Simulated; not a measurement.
# CH4O3Si: trial inputs and their diagnosis

3 inputs were typed for CH4O3Si. Each is run as it stands; the log then has to tell whether the result can be used.

Method: the settings change from run to run; program: unnamed code, Gaussian basis.

## Step 1: The relaxed structure

The structure was relaxed beforehand with PBE0-D4 in a triple-zeta def2 set.

SMILES `O=C[SiH](O)O`, 9 atoms, charge 0, spin multiplicity 1.

Atoms are counted from 1 here; the program's logs count them from 0.

Bond lengths: O1–C2 1.212 Å, C2–Si3 1.928 Å, C2–H6 1.114 Å, Si3–O4 1.635 Å, Si3–O5 1.632 Å, Si3–H7 1.477 Å, O4–H8 0.959 Å, O5–H9 0.965 Å. Angles: O1–C2–Si3 118.0°, O1–C2–H6 118.8°, Si3–C2–H6 123.2°, C2–Si3–O4 111.4°, C2–Si3–O5 102.1°, C2–Si3–H7 112.1°, O4–Si3–O5 113.5°, O4–Si3–H7 104.9°, O5–Si3–H7 113.0°, Si3–O4–H8 118.2°, Si3–O5–H9 112.2°.

Geometry (Å):

```
O    -0.8378    1.8221    0.5580
C    -0.5259    0.7425    1.0117
Si   -0.0464   -0.6549   -0.2269
O     1.4770   -1.1871    0.0351
O    -0.2395    0.0841   -1.6691
H    -0.5152    0.6076    2.1177
H    -0.8993   -1.8513   -0.0728
H     2.2058   -0.6087   -0.1966
H    -0.5303    0.9995   -1.5742
```

## Step 2: Input 1

The input, in.yaml:

```yaml
crystal:
  periodic: [false, false, false]
  atoms:
    - {symbol: O, position_ang: [-1.843242, 4.008603, 1.227566]}
    - {symbol: C, position_ang: [-1.157039, 1.633558, 2.225827]}
    - {symbol: Si, position_ang: [-0.102133, -1.440772, -0.499084]}
    - {symbol: O, position_ang: [3.249488, -2.611717, 0.077208]}
    - {symbol: O, position_ang: [-0.526795, 0.185003, -3.672031]}
    - {symbol: H, position_ang: [-1.133361, 1.336667, 4.658931]}
    - {symbol: H, position_ang: [-1.978494, -4.072960, -0.160172]}
    - {symbol: H, position_ang: [4.852743, -1.339087, -0.432532]}
    - {symbol: H, position_ang: [-1.166687, 2.198841, -3.463334]}
basis:
  gaussian: {orbitals: def2-SVP}
hamiltonian: {xc: {name: wB97X}}
accuracy: high
output: {forces: true}
```

Command:

```bash
dft run in.yaml --threads 2 --pin off --events-out ev --progress --plain --max-ram 4352MiB
```

Output (excerpt; [...] marks lines left out):

```text
Functional definition: wB97X
  name "wB97X"
  cite "Chai & Head-Gordon, J. Chem. Phys. 128, 084106 (2008) doi:10.1063/1.2834918"
  cite "Becke, J. Chem. Phys. 107, 8554 (1997) doi:10.1063/1.475007"
[...]
  # The coefficients of nought are those of the uniform gas.
[...]
      + exact_x_lr(omega)
[...]
      + integral(e_c_pw_opposite_spin*poly(b97_u_opposite, 1, cos1, cos2, cos3, cos4))
1641 factors; integrals over basis functions are off by at most 7.7e-9 eV
536 factors; integrals over basis functions are off by at most 1.9e-9 eV
[...]
mean field -15063.93820466 eV, -553.5895183172 hartree, gradient 3.5e-8 eV, S^2 0.000000; 6 other end points of the search recorded, 0 dependent functions left out
[...]
reference -15063.93819990 eV, -553.5895181424 hartree; 24, 24 occupied and 70, 70 virtual orbitals, 1641 factors
Total energy: -15063.93819990 eV, -553.5895181424 hartree
Atom 0 at    -1.843242     4.008603     1.227566 Å, force     0.406470    -1.412891     0.608199 eV/Å
Atom 1 at    -1.157039     1.633558     2.225827 Å, force    -0.233973     0.695632     1.737208 eV/Å
Atom 2 at    -0.102133    -1.440772    -0.499084 Å, force     0.055550    -0.772605    -0.454525 eV/Å
Atom 3 at     3.249488    -2.611717     0.077208 Å, force     1.544521     2.562467    -1.034152 eV/Å
Atom 4 at    -0.526795     0.185003    -3.672031 Å, force    -0.949231     2.846187     1.476641 eV/Å
Atom 5 at    -1.133361     1.336667     4.658931 Å, force    -0.022682     0.324446    -2.743279 eV/Å
Atom 6 at    -1.978494    -4.072960    -0.160172 Å, force     1.003603     1.414065    -0.188802 eV/Å
Atom 7 at     4.852743    -1.339087    -0.432532 Å, force    -2.916100    -2.151559     0.853630 eV/Å
Atom 8 at    -1.166687     2.198841    -3.463334 Å, force     1.111842    -3.505741    -0.254920 eV/Å
Dipole moment:    -0.262368    -0.155857     0.612815 e Å
```

Wall time 37 s (2 threads of Arm Neoverse V2, shared host); peak memory 0.48 GiB.

Diagnosis: The run converged, but a converged run isn't a right one. The geometry is stretched to more than twice its size. The shortest distance is 2.11 Å (O4–H8), against 0.96 Å in the relaxed molecule. Its energy is no property of the relaxed molecule. To mend it, use the relaxed coordinates.

## Step 3: Input 2

The input, in.yaml:

```yaml
crystal:
  periodic: [false, false, false]
  atoms:
    - {symbol: O, position_ang: [-0.837837, 1.822092, 0.557984]}
    - {symbol: C, position_ang: [-0.525927, 0.742526, 1.011740]}
    - {symbol: Si, position_ang: [-0.046424, -0.654896, -0.226856]}
    - {symbol: O, position_ang: [1.477040, -1.187144, 0.035095]}
    - {symbol: O, position_ang: [-0.239452, 0.084092, -1.669105]}
    - {symbol: H, position_ang: [-0.515164, 0.607576, 2.117696]}
    - {symbol: H, position_ang: [-0.899315, -1.851345, -0.072806]}
    - {symbol: H, position_ang: [2.205792, -0.608676, -0.196605]}
    - {symbol: H, position_ang: [-0.530312, 0.999473, -1.574243]}
basis:
  gaussian: {orbitals: pcseg-2}
magnetization: {spin_polarized: true, initial_magnetization: 6}
hamiltonian: {xc: {name: PBEsol}, dispersion: d3bjatm}
```

The command is unchanged.

Output (excerpt; [...] marks lines left out):

```text
Functional definition: PBEsol
  name "PBEsol"
  cite "Perdew et al., Phys. Rev. Lett. 100, 136406 (2008) doi:10.1103/PhysRevLett.100.136406"
  cite "Perdew, Burke & Ernzerhof, Phys. Rev. Lett. 77, 3865 (1996) doi:10.1103/PhysRevLett.77.3865"
  parent pbesol
[...]
1088 factors; their error is unknown
[...]
mean field -15057.10059470 eV, -553.3382407859 hartree, gradient 4.0e-6 eV, S^2 12.005863; 10 other end points of the search recorded, 0 dependent functions left out
reference -15057.10064604 eV, -553.3382426725 hartree; 27, 21 occupied and 183, 189 virtual orbitals, 1088 factors
Total energy: -15057.16655113 eV, -553.3406646399 hartree
```

Run time: 19 s. Hardware: 2 threads of Arm Neoverse V2, shared host; peak memory 0.42 GiB.

Diagnosis: It ended without an error, which proves nothing about the input. The spin is set far too high for this molecule. It asks for 6 unpaired electrons; the ground state has 0. Its energy belongs to an excited spin state, not the ground state. Fix: set initial_magnetization back to that of the ground state.

## Step 4: Input 3

The input, in.yaml:

```yaml
crystal:
  periodic: [false, false, false]
  atoms:
    - {symbol: O, position_ang: [-0.837837, 1.822092, 0.557984]}
    - {symbol: C, position_ang: [-0.525927, 0.742526, 1.011740]}
    - {symbol: Si, position_ang: [-0.046424, -0.654896, -0.226856]}
    - {symbol: O, position_ang: [1.477040, -1.187144, 0.035095]}
    - {symbol: O, position_ang: [-0.239452, 0.084092, -1.669105]}
    - {symbol: H, position_ang: [-0.515164, 0.607576, 2.117696]}
    - {symbol: H, position_ang: [-0.899315, -1.851345, -0.072806]}
    - {symbol: H, position_ang: [2.205792, -0.608676, -0.196605]}
    - {symbol: H, position_ang: [-0.530312, 0.999473, -1.574243]}
basis:
  gaussian: {orbitals: cc-pVTZ-DK, final_grid: {core_spheres: 1, valence_spheres: 1, degree: 1}}
hamiltonian: {xc: {name: wB97M-V}}
```

Launched as before.

Output (excerpt; [...] marks lines left out):

```text
Functional definition: wB97M-V
  name "wB97M-V"
  cite "Mardirossian & Head-Gordon, J. Chem. Phys. 144, 214110 (2016) doi:10.1063/1.4952647"
  cite "Becke, J. Chem. Phys. 107, 8554 (1997) doi:10.1063/1.475007"
  cite "Vydrov & Van Voorhis, J. Chem. Phys. 133, 244103 (2010) doi:10.1063/1.3521275"
  # Of w^i u^j: cxij and so on, Table III.
[...]
  gx(w, u) = 1 - cx + cx01*u + cx10*w
  gss(w, u) = css00 + css04*u^4 + css10*w + css20*w^2 + css43*w^4*u^3
  gos(w, u) = cos00 + cos10*w + (cos20 + cos21*u)*w^2 + (cos60 + cos61*u)*w^6
[...]
      + integral(e_c_pw_mod_opposite_spin*gos(b97_w_opposite, b97_u_opposite)) + vv10(b, c)
1191 factors; their error is unknown
256 factors; integrals over basis functions are off by at most 9.7e-6 eV
[...]
a density is far from that of the atoms, so the factors are made again for it
1445 factors; integrals over basis functions are off by at most 1.1e-3 eV
256 factors; integrals over basis functions are off by at most 9.6e-6 eV
[...]
mean field -15178.84786331 eV, -557.8123703839 hartree, gradient 5.4e-5 eV, S^2 0.000000; 0 other end points of the search recorded, 0 dependent functions left out
reference -15178.84796012 eV, -557.8123739418 hartree; 24, 24 occupied and 186, 186 virtual orbitals, 1445 factors
Total energy: -15178.84796012 eV, -557.8123739418 hartree
Relativity: scalar
```

It took 31 s on 2 threads of Arm Neoverse V2, shared host; peak memory 0.59 GiB.

**Diagnosis.** It ended without an error, which proves nothing about the input. The integration grid is far too coarse. Its energy carries the error of the grid. To mend it, drop final_grid and take the default grid.

## Step 5: How the tries ended

| input | level | ended | cause | time |
| --- | --- | --- | --- | --- |
| 1 | wB97X/def2-SVP | converged | the geometry is stretched to more than twice its size | 37 s |
| 2 | PBEsol/pcseg-2 | converged | the spin is set far too high for this molecule | 19 s |
| 3 | wB97M-V/cc-pVTZ-DK | converged | the integration grid is far too coarse | 31 s |

In words: 3 converged. The dangerous case is the input that converges on a wrong geometry, charge, spin, basis or grid: often only a look at the input shows it.
